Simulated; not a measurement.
# SrP10: from a guess to a relaxed structure, part 3 of 3

Aim: relax a trial structure of SrP10 and see where it ends.

DFT PBE, scalar-relativistic, plane waves, PAW. Earlier steps stand in the parts before.

**4. Full relaxation**

The end of the coarse run is made exact in the group found at a tolerance of 0.06 Å and reduced to its primitive cell.

File input.yaml:

```yaml
crystal:
  lattice:
    - [0.0, 5.0287245458, 5.0287245458]
    - [5.0287245458, 0.0, 5.0287245458]
    - [5.0287245458, 5.0287245458, 0.0]
  atoms:
    - { symbol: Sr, position: [0.5, 0.5, 0.5] }
    - { symbol: P, position: [0.25, 0.25, 0.25] }
    - { symbol: P, position: [0.8836621766, 0.8836621766, 0.8836621766] }
    - { symbol: P, position: [0.8836621766, 0.8836621766, 0.3490134702] }
    - { symbol: P, position: [0.8836621766, 0.3490134702, 0.8836621766] }
    - { symbol: P, position: [0.3490134702, 0.8836621766, 0.8836621766] }
    - { symbol: P, position: [0.6509865298, 0.1163378234, 0.1163378234] }
    - { symbol: P, position: [0.1163378234, 0.1163378234, 0.6509865298] }
    - { symbol: P, position: [0.1163378234, 0.6509865298, 0.1163378234] }
    - { symbol: P, position: [0.1163378234, 0.1163378234, 0.1163378234] }
    - { symbol: P, position: [0.75, 0.75, 0.75] }
basis:
  ecutwfc: 420
kpoints:
  mp_grid: { grid: [8, 8, 8] }
hamiltonian:
  xc: pbe
scf:
  occupations: { method: gaussian, width: 0.1 }
output:
  forces: true
  stress: true
  eigenvalues: true
relax:
  adjacent_minimum: "off"
  f_tol: 0.01
  max_steps: 80
  cell: { stress_tol: 0.05 }
```

On the command line:

```sh
$ dft run input.yaml --threads 1 --pin off --max-ram 2560MiB --backend cpu --events-out ev --progress --plain --runs-dir out
```

The log of the run:

```text
Warning: RAYON_NUM_THREADS=1 ignored (pool sized by the plan → 1); use --threads N
Engine: dft, x86_64-unknown-linux-gnu
Pseudopotentials: kind: paw
Pseudopotential: Sr, paw, valence charge 10, recommended cutoff 420 eV (normal), Sr.paw
Pseudopotential: P, paw, valence charge 5, recommended cutoff 420 eV (normal), P.paw
Functional definition: PBE
  parameter kappa = 0.804
  parameter beta = 0.06672455060314922
  exchange = pbe_x(kappa = kappa, mu = beta*pi^2/3)
  correlation = pbe_c(beta = beta)
Crystal: 11 atoms, lattice volume = 254.333 Å³
Basis set: ecut = 420 eV, 4957 PW (Γ), exchange–correlation on 96×96×96 points (8 copies of the dense FFT grid, shifted against one another)
Bands: 41, of which v1, the nominal top of the filled ones, is band 30 counted from 1 (29 counted from 0)
Symmetry: 48 space group operations
Space group: Fm-3m (ITA 225), of the structure as read, at distance tolerance 6.3e-5 Å
k-points: 29 of 512
Non-local potential: Sr, projectors of the file, l = 0: 3, l = 1: 2, l = 2: 2
Non-local potential: P, projectors of the file, l = 0: 2, l = 1: 2, l = 2: 2
PAW form: soft (Blöchl's): semilocal exchange-correlation on the pseudo side does not see the compensation charge
PAW one-centre angular grid: Sr, 110 points (default); XC on 64 Gauss nodes
PAW one-centre angular grid: P, 110 points (default); XC on 64 Gauss nodes
Initial density: superposition of atomic densities (neutral atoms: chi_scale 0, normalization atom), corrected by the library's trained network
Initial wavefunctions: pseudopotential atomic-orbital guess
Functional: x = pbe(κ = 0.804, μ = 0.2195149727645171), c = pbe(β = 0.06672455060314922)
SCF iter   1: F=—  HF=-11097.309321 eV  |F-HF|=—  |Δ(HF+E_count)|=         —  Δρ=3.85e-3  dr2=7.92e-2  ethr=1.77e-3  ⟨swp⟩=15.2  Hψ=8605  notcnv=0
preconditioner: auto → Kerker (q_TF=auto, 2.145 Å⁻¹)  [metal: Δε(μ)=0.047 eV  Ē_g=8.185 eV  σ=0.100 eV  W_gap=0.25  n_scr=50 (ndim 8)  ℏωp=16.8 eV  f_vac=0.000  D(μ)=5.47/eV (n_scr^D=26)]
SCF iter   2: F=—  HF=-11097.303438 eV  |F-HF|=—  |Δ(HF+E_count)|=   5.88e-3  Δρ=2.32e-3  dr2=2.59e-2  ethr=1.32e-4  ⟨swp⟩=2.2  Hψ=1803  notcnv=0  defer=14
SCF iter   3: F=—  HF=-11097.302238 eV  |F-HF|=—  |Δ(HF+E_count)|=   1.20e-3  Δρ=4.89e-4  dr2=1.40e-3  ethr=4.31e-5  ⟨swp⟩=2.3  Hψ=1685  notcnv=0  defer=14
SCF iter   4: F=—  HF=-11097.302446 eV  |F-HF|=—  |Δ(HF+E_count)|=   2.08e-4  Δρ=1.60e-4  dr2=1.42e-4  ethr=2.33e-6  ⟨swp⟩=2.6  Hψ=2014  notcnv=0  defer=14
SCF iter   5: F=—  HF=-11097.302461 eV  |F-HF|=—  |Δ(HF+E_count)|=   1.47e-5  Δρ=3.89e-5  dr2=1.09e-5  ethr=2.37e-7  ⟨swp⟩=2.5  Hψ=1761  notcnv=0  defer=14
SCF iter   6: F=—  HF=-11097.302361 eV  |F-HF|=—  |Δ(HF+E_count)|=   9.98e-5  Δρ=1.31e-5  dr2=1.33e-6  ethr=1.82e-8  ⟨swp⟩=2.7  Hψ=1927  notcnv=0  defer=16
SCF iter   7: F=-11097.302361 eV  HF=-11097.302361 eV  |F-HF|=2.19e-8  |Δ(HF+E_count)|=   1.35e-7  Δρ=3.18e-6  dr2=3.99e-8  ethr=1.67e-10  ⟨swp⟩=13.7  Hψ=8055  notcnv=0
SCF 1 converged in 7 iterations: F = -11097.302361 eV  dr2 = 3.99e-8
relax step   1: F+E_penalty+E_count = -11097.30236070 eV  Δ(F+E_penalty+E_count) = +0.000e0 eV  max|allowed force component| = 2.746e-2 eV/Å  Δτ_max = 0.0000 Å  P = +0.191 GPa  Ω = 254.333 Å³  (7 SCF iters, dr2 threshold 1.00e-7 eV, accepted)
Crystal: 11 atoms, lattice volume = 254.914 Å³
Initial density: handed on by an earlier stage of this run
Initial wavefunctions: those handed on with the density
iter 1 solved again at ethr=8.16e-8 eV; its pass at ethr=3.10e-3 eV (dr2=4.89e-5 eV) is discarded
SCF iter   1: F=—  HF=-11097.303448 eV  |F-HF|=—  |Δ(HF+E_count)|=         —  Δρ=1.33e-4  dr2=5.72e-5  ethr=8.16e-8  ⟨swp⟩=4.1  Hψ=6686  notcnv=0
preconditioner: auto → Kerker (q_TF=auto, 2.144 Å⁻¹)  [metal: Δε(μ)=0.053 eV  Ē_g=8.191 eV  σ=0.100 eV  W_gap=0.29  n_scr=50 (ndim 8)  ℏωp=16.8 eV  f_vac=0.000  D(μ)=5.47/eV (n_scr^D=26)]
SCF iter   2: F=—  HF=-11097.303439 eV  |F-HF|=—  |Δ(HF+E_count)|=   9.07e-6  Δρ=7.77e-5  dr2=2.02e-5  ethr=8.16e-8  ⟨swp⟩=1.2  Hψ=1199  notcnv=0
SCF iter   3: F=—  HF=-11097.303436 eV  |F-HF|=—  |Δ(HF+E_count)|=   3.62e-6  Δρ=1.32e-5  dr2=1.52e-6  ethr=3.37e-8  ⟨swp⟩=2.2  Hψ=1506  notcnv=0
SCF iter   4: F=—  HF=-11097.303435 eV  |F-HF|=—  |Δ(HF+E_count)|=   3.46e-7  Δρ=5.75e-6  dr2=2.31e-7  ethr=2.53e-9  ⟨swp⟩=2.6  Hψ=1906  notcnv=0
SCF iter   5: F=-11097.303435 eV  HF=-11097.303435 eV  |F-HF|=9.26e-10  |Δ(HF+E_count)|=   4.62e-8  Δρ=1.12e-6  dr2=5.40e-9  ethr=1.53e-10  ⟨swp⟩=10.1  Hψ=6105  notcnv=0
SCF 2 converged in 5 iterations: F = -11097.303435 eV  dr2 = 5.40e-9
relax step   2: F+E_penalty+E_count = -11097.30343516 eV  Δ(F+E_penalty+E_count) = -1.074e-3 eV  max|allowed force component| = 2.072e-2 eV/Å  Δτ_max = 0.0017 Å  P = +0.114 GPa  Ω = 254.914 Å³  energy of the carried Pulay correction = -6.049e-5 eV  (5 SCF iters, dr2 threshold 9.16e-8 eV, accepted)
Crystal: 11 atoms, lattice volume = 255.885 Å³
Basis set: ecut = 420 eV, 5029 PW (Γ), exchange–correlation on 96×96×96 points (8 copies of the dense FFT grid, shifted against one another)
iter 1 solved again at ethr=4.36e-7 eV; its pass at ethr=3.10e-3 eV (dr2=2.62e-4 eV) is discarded
SCF iter   1: F=—  HF=-11097.304505 eV  |F-HF|=—  |Δ(HF+E_count)|=         —  Δρ=3.26e-4  dr2=3.58e-4  ethr=4.36e-7  ⟨swp⟩=4.0  Hψ=7014  notcnv=0
preconditioner: auto → Kerker (q_TF=auto, 2.142 Å⁻¹)  [metal: Δε(μ)=0.055 eV  Ē_g=8.182 eV  σ=0.100 eV  W_gap=0.30  n_scr=50 (ndim 8)  ℏωp=16.7 eV  f_vac=0.000  D(μ)=5.48/eV (n_scr^D=26)]
SCF iter   2: F=—  HF=-11097.304467 eV  |F-HF|=—  |Δ(HF+E_count)|=   3.79e-5  Δρ=1.86e-4  dr2=1.06e-4  ethr=4.36e-7  ⟨swp⟩=1.7  Hψ=1413  notcnv=0
SCF iter   3: F=—  HF=-11097.304456 eV  |F-HF|=—  |Δ(HF+E_count)|=   1.09e-5  Δρ=2.71e-5  dr2=4.43e-6  ethr=1.77e-7  ⟨swp⟩=2.5  Hψ=1683  notcnv=0
SCF iter   4: F=—  HF=-11097.304350 eV  |F-HF|=—  |Δ(HF+E_count)|=   1.06e-4  Δρ=8.75e-6  dr2=6.59e-7  ethr=7.39e-9  ⟨swp⟩=2.3  Hψ=1897  notcnv=0
SCF iter   5: F=—  HF=-11097.304350 eV  |F-HF|=—  |Δ(HF+E_count)|=   1.46e-7  Δρ=2.65e-6  dr2=3.95e-8  ethr=1.10e-9  ⟨swp⟩=2.4  Hψ=1852  notcnv=0
SCF iter   6: F=-11097.304350 eV  HF=-11097.304350 eV  |F-HF|=3.71e-10  |Δ(HF+E_count)|=   2.83e-9  Δρ=5.23e-7  dr2=1.10e-9  ethr=5.41e-11  ⟨swp⟩=10.3  Hψ=5886  notcnv=0
SCF 3 converged in 6 iterations: F = -11097.304350 eV  dr2 = 1.10e-9
relax step   3: F+E_penalty+E_count = -11097.30434972 eV  Δ(F+E_penalty+E_count) = -9.146e-4 eV  max|allowed force component| = 1.924e-3 eV/Å  Δτ_max = 0.0048 Å  P = +0.015 GPa  Ω = 255.885 Å³  energy of the carried Pulay correction = -1.613e-4 eV  (6 SCF iters, dr2 threshold 3.25e-8 eV, accepted)
Initial wavefunctions: pseudopotential atomic-orbital guess (no wavefunctions were taken with the density)
iter 1 solved again at ethr=8.60e-7 eV; its pass at ethr=3.10e-3 eV (dr2=5.16e-4 eV) is discarded
SCF iter   1: F=—  HF=-11097.304611 eV  |F-HF|=—  |Δ(HF+E_count)|=         —  Δρ=4.85e-6  dr2=1.36e-8  ethr=8.60e-7  ⟨swp⟩=4.2  Hψ=12127  notcnv=0
eigensolver tolerance schedule: the retry pair's looser diagonalisation over-reported the residual by 37970.41 of it (diagonalisation noise at an unbounded share of the residual, at the tolerance the schedule requests for it); recorded, not acted on — ethr = c·dr2/N_el stays at c = 1.0e-1
preconditioner: auto → Kerker (q_TF=auto, 2.142 Å⁻¹)  [metal: Δε(μ)=0.055 eV  Ē_g=8.180 eV  σ=0.100 eV  W_gap=0.30  n_scr=50 (ndim 8)  ℏωp=16.7 eV  f_vac=0.000  D(μ)=5.49/eV (n_scr^D=26)]
SCF iter   2: F=—  HF=-11097.304511 eV  |F-HF|=—  |Δ(HF+E_count)|=   9.97e-5  Δρ=2.52e-6  dr2=1.84e-9  ethr=2.26e-11  ⟨swp⟩=5.9  Hψ=4157  notcnv=0
SCF iter   3: F=—  HF=-11097.304511 eV  |F-HF|=—  |Δ(HF+E_count)|=   1.04e-7  Δρ=1.25e-6  dr2=6.20e-10  ethr=3.07e-12  ⟨swp⟩=3.0  Hψ=2129  notcnv=0
SCF iter   4: F=-11097.304511 eV  HF=-11097.304511 eV  |F-HF|=1.26e-10  |Δ(HF+E_count)|=   2.98e-8  Δρ=1.06e-7  dr2=3.59e-11  ethr=1.00e-12  ⟨swp⟩=10.0  Hψ=7062  notcnv=0
SCF 4 converged in 4 iterations: F = -11097.304511 eV  dr2 = 3.59e-11
relax step   4: F+E_penalty+E_count = -11097.30451147 eV  Δ(F+E_penalty+E_count) = -1.618e-4 eV  max|allowed force component| = 1.915e-3 eV/Å  Δτ_max = 0.0000 Å  P = +0.017 GPa  Ω = 255.885 Å³  stress off target by 1.68e-2 GPa  SCF on the basis re-selected at this cell (its energy is not comparable with the rows above)  (4 SCF iters)
basis re-selected at this cell: Δ(F+E_penalty+E_count) = -1.618e-4 eV, ΔP = +0.002 GPa vs the last step (what re-selecting the basis moved, of the pressure what is left beyond the Pulay correction that the steps carried, after the strain that the cell walked since its last selection, with what the two solves' SCF thresholds leave and, on support functions, any second-order correction that the steps lacked; it is no measure of the basis error at this ecutwfc). This SCF's stress stands 1.68e-2 GPa from its target on what of the cell is left free (relax.cell.stress_tol is 5.00e-2 GPa) and its largest allowed force component is 1.92e-3 eV/Å (relax.f_tol is 1.00e-2 eV/Å): within both
SCF converged after 4 iterations
Free energy (F): -11097.304511 eV
Harris-Foulkes:  -11097.304511 eV  (|F-HF|=1.26e-10)
Internal energy: -11097.277068 eV  (E = F + TS)
E sigma→0 (E₀):  -11097.290790 eV
Entropy (-TS):   -0.027443 eV (-2.495 meV/atom)
Fermi energy:    6.830348 eV
--- Per-component energies (eV) ---
  E_band       = -123.262043
  E_kinetic    = 937.068136
  E_local      = -1577.976456  (includes V_loc(G=0)·N_el)
  E_nonlocal   = 539.730223
  E_hartree    = 427.605852
  E_xc         = -781.946070
  E_vxc        = -761.816239  (∫ρ·V_xc dr)
  E_paw        = -8387.324406  (= ΣΔE_a)
  E_vpaw       = -115.479591  (= ΣTr[D̂ρ^β])
  E_aug_tail   = 0.000035  (compensation charges beyond the density's cutoff)
  E_ewald      = -2254.434382
  E_smearing   = -0.027443  (= −TS)
  E_closure    = -0.000000  (closes the sum)
  Σ components = -11097.304511   (vs F -11097.304511, Δ=0.00e0)
--- Forces (eV/Å), atoms counted from 1 ---
  atom   1  Sr     0.00000000    -0.00000000    -0.00000000
  atom   2  P     -0.00000000    -0.00000000     0.00000000
  atom   3  P     -0.00191504    -0.00191504    -0.00191504
  atom   4  P      0.00191504     0.00191504    -0.00191504
  atom   5  P      0.00191504    -0.00191504     0.00191504
  atom   6  P     -0.00191504     0.00191504     0.00191504
  atom   7  P      0.00191504    -0.00191504    -0.00191504
  atom   8  P     -0.00191504    -0.00191504     0.00191504
  atom   9  P     -0.00191504     0.00191504    -0.00191504
  atom  10  P      0.00191504     0.00191504     0.00191504
  atom  11  P      0.00000000    -0.00000000    -0.00000000
  max |Σ_I F_I| component: 4.06e-16 eV/Å
--- Stress (GPa, compression-positive) ---
        0.016844      -0.000000      -0.000000
        0.000000       0.016844      -0.000000
       -0.000000      -0.000000       0.016844
  P = ⅓ Tr σ = 0.0168 GPa (0.168 kbar)
--- Band table (eV; the first three rows and the last of 29) ---
  k-point 0: bands = ["-30.5474", "-12.4597", "-12.4597", "-12.4597", "-8.7144", "-5.9247", "-5.6588", "-5.6588", "-5.6588", "-4.9319", "-3.5763", "-3.5763", "-3.5763", "0.5915", "0.5915", "0.8583", "0.8583", "0.8583", "3.2240", "3.2240", "3.2240", "3.3194", "3.3194", "3.3194", "3.5526", "3.6250", "5.7496", "5.7496", "5.7496", "5.9712", "5.9712", "5.9712", "8.0593", "8.7389", "8.7389", "8.7389", "9.1706", "9.1706", "9.1706", "9.4243", "9.4243"]
  k-point 1: bands = ["-30.5474", "-12.4599", "-12.4597", "-12.4597", "-8.6789", "-6.0471", "-5.8659", "-5.6697", "-5.6697", "-4.6741", "-3.5499", "-3.5499", "-3.3840", "0.5348", "0.5348", "0.7219", "0.9621", "0.9621", "2.3803", "2.9396", "2.9396", "3.2273", "3.4174", "3.4174", "3.8266", "4.3208", "5.5140", "5.7822", "5.7822", "6.1606", "6.1606", "6.2038", "8.3336", "8.3947", "8.3947", "8.7929", "9.0887", "9.0887", "9.1319", "9.5304", "9.5304"]
  k-point 2: bands = ["-30.5474", "-12.4604", "-12.4598", "-12.4598", "-8.5820", "-6.4788", "-5.9455", "-5.6952", "-5.6952", "-4.3574", "-3.4866", "-3.4866", "-2.8397", "0.4146", "0.5065", "0.5065", "1.0784", "1.0784", "1.3403", "2.6356", "2.6356", "3.2355", "3.3285", "3.3285", "4.2890", "4.5645", "5.5495", "5.9277", "5.9277", "6.5651", "6.5651", "6.6183", "7.8837", "7.8837", "8.7458", "8.7905", "8.7905", "9.0369", "9.0422", "9.6039", "9.6039"]
  k-point 28: bands = ["-30.5474", "-12.4604", "-12.4604", "-12.4601", "-8.2598", "-6.8642", "-6.8642", "-5.8038", "-4.8248", "-4.8248", "-3.2002", "-1.8048", "-1.8048", "-1.3089", "-0.3745", "0.2651", "1.0115", "1.6128", "1.6128", "1.6411", "2.3327", "2.7115", "2.7115", "2.8058", "5.3786", "5.5649", "5.6184", "5.6184", "6.8746", "7.0294", "7.0294", "7.4115", "7.4115", "8.1644", "8.3324", "8.6369", "8.6369", "8.6916", "8.8985", "9.3722", "9.8092"]
--- Relaxed structure (3 steps of the walk, 3 accepted, 1 SCFs on fresh bases) ---
  F+E_penalty+E_count = -11097.30451147 eV   max|allowed force component| = 1.915e-3 eV/Å   (the final SCF, on the basis selected at the relaxed cell)
  cell:  # Å, volume = 255.8854 Å³
    - [-7.897826650988163e-34, 5.03893196616903, 5.03893196616903]
    - [5.03893196616903, -1.2738430082239003e-35, 5.03893196616903]
    - [5.03893196616903, 5.03893196616903, 4.45845052878364e-34]
  atoms:
    - { symbol: Sr, position: [0.5, 0.5, 0.5] }
    - { symbol: P, position: [0.25, 0.25, 0.25] }
    - { symbol: P, position: [0.8840376998739371, 0.8840376998739371, 0.8840376998739371] }
    - { symbol: P, position: [0.8840376998739371, 0.8840376998739371, 0.3478869003781885] }
    - { symbol: P, position: [0.8840376998739371, 0.3478869003781885, 0.8840376998739372] }
    - { symbol: P, position: [0.3478869003781885, 0.8840376998739371, 0.8840376998739372] }
    - { symbol: P, position: [0.6521130996218119, 0.11596230012606273, 0.11596230012606273] }
    - { symbol: P, position: [0.11596230012606276, 0.11596230012606276, 0.6521130996218117] }
    - { symbol: P, position: [0.11596230012606273, 0.6521130996218119, 0.11596230012606273] }
    - { symbol: P, position: [0.11596230012606276, 0.11596230012606276, 0.11596230012606276] }
    - { symbol: P, position: [0.75, 0.75, 0.75] }
```

It took 3.5 min on 1 thread of Intel Xeon at 2.50GHz (Skylake/Cascade Lake), shared host; peak memory 0.62 GiB.

Step by step:

```
step  E - E(step 1) (eV/cell)  largest force component (eV/Å)  pressure (GPa)  volume (Å³)
   1                   0.0000                          0.0275            0.19       254.33
   2                  -0.0011                          0.0207            0.11       254.91
   3                  -0.0020                          0.0019            0.02       255.89
   4                  -0.0022                          0.0019            0.02       255.89
```

Step 1 is the start. Step 4 repeats the geometry before it on a plane-wave basis chosen anew for that cell, so its energy need not be comparable with the rows above.

|  | before | after | change |
| --- | --- | --- | --- |
| a (Å) | 7.112 | 7.126 | +0.2 % |
| b (Å) | 7.112 | 7.126 | +0.2 % |
| c (Å) | 7.112 | 7.126 | +0.2 % |
| volume (Å³/atom) | 23.12 | 23.26 | +0.6 % |
| shortest distance (Å) | 2.328 | 2.337 | +0.4 % |
| space group (0.01 Å) | Fm-3m | Fm-3m | same |

Forces and stress were held to the start's 48 operations: a distortion of lower symmetry was not tested.

**5. Variant: ecutwfc 33.1 Ry, dispersion d3bjatm**

File input.yaml:

```yaml
crystal:
  lattice:
    - [0.0, 5.0389319662, 5.0389319662]
    - [5.0389319662, 0.0, 5.0389319662]
    - [5.0389319662, 5.0389319662, 0.0]
  atoms:
    - { symbol: Sr, position: [0.5, 0.5, 0.5] }
    - { symbol: P, position: [0.25, 0.25, 0.25] }
    - { symbol: P, position: [0.8840376999, 0.8840376999, 0.8840376999] }
    - { symbol: P, position: [0.8840376999, 0.8840376999, 0.3478869004] }
    - { symbol: P, position: [0.8840376999, 0.3478869004, 0.8840376999] }
    - { symbol: P, position: [0.3478869004, 0.8840376999, 0.8840376999] }
    - { symbol: P, position: [0.6521130996, 0.1159623001, 0.1159623001] }
    - { symbol: P, position: [0.1159623001, 0.1159623001, 0.6521130996] }
    - { symbol: P, position: [0.1159623001, 0.6521130996, 0.1159623001] }
    - { symbol: P, position: [0.1159623001, 0.1159623001, 0.1159623001] }
    - { symbol: P, position: [0.75, 0.75, 0.75] }
basis:
  ecutwfc: "33.1 Ry"
kpoints:
  mp_grid: { grid: [8, 8, 8] }
hamiltonian:
  xc: pbe
  dispersion: d3bjatm
scf:
  occupations: { method: gaussian, width: 0.1 }
output:
  forces: true
  eigenvalues: true
  stress: true
```

On the command line:

```sh
$ dft run input.yaml --threads 1 --pin off --max-ram 2560MiB --backend cpu --events-out ev --progress --plain --runs-dir out
```

The log of the run (excerpt; [...] marks lines left out):

```text
Warning: RAYON_NUM_THREADS=1 ignored (pool sized by the plan → 1); use --threads N
[...]
Pseudopotentials: kind: paw
Pseudopotential: Sr, paw, valence charge 10, recommended cutoff 420 eV (normal), Sr.paw
Pseudopotential: P, paw, valence charge 5, recommended cutoff 420 eV (normal), P.paw
Functional definition: PBE
[...]
Crystal: 11 atoms, lattice volume = 255.885 Å³
[...]
  atom   5  P      0.00474040    -0.00474040     0.00474040
  atom   6  P     -0.00474040     0.00474040     0.00474040
  atom   7  P      0.00474040    -0.00474040    -0.00474040
  atom   8  P     -0.00474040    -0.00474040     0.00474040
[...]
--- Stress (GPa, compression-positive) ---
       -2.020331       0.000000       0.000000
        0.000000      -2.020331      -0.000000
       -0.000000      -0.000000      -2.020331
  P = ⅓ Tr σ = -2.0203 GPa (-20.203 kbar)
--- Band table (eV; the first three rows and the last of 29) ---
[...]
```

It took 52 s on 1 thread of Intel Xeon at 2.50GHz (Skylake/Cascade Lake), shared host; peak memory 0.61 GiB.

```tsv
run	ending	energy change	pressure (GPa)	gap (eV)	force (eV/Å)	cycles	time
step 4	converged	0	0.0	0.00	0.00	-	3.5 min
variant	converged	-304.0 meV/atom (offset of the dispersion model)	-2.0	0.00	0.01	7	52 s
```

Changing the cutoff and dispersion term moves the energy by -304.0 meV/atom, and the pressure goes from 0.0 to -2.0 GPa.

**6. Outcome**

The summary covers parts 1 to 3. Changes of volume or cell count from the first structure of part 1.

| quantity | value |
| --- | --- |
| symmetry at the end (tolerance 0.05 Å) | space group Fm-3m (No. 225) |
| conventional cell | a = 10.078 Å, b = 10.078 Å, c = 10.078 Å, α = 90.00°, β = 90.00°, γ = 90.00° |
| volume | 23.26 Å³/atom |
| energy over the elements, black P | +0.33 eV/atom |
| gap on the mesh | none (metal) |

In words: The space group Fm-3m (No. 225) is kept, and the volume per atom grows by 28.8 % from the first guess. The formation energy is positive, so the separate elements lie lower. No finished test with a distortion of lower symmetry is shown, so the end may be a saddle point.
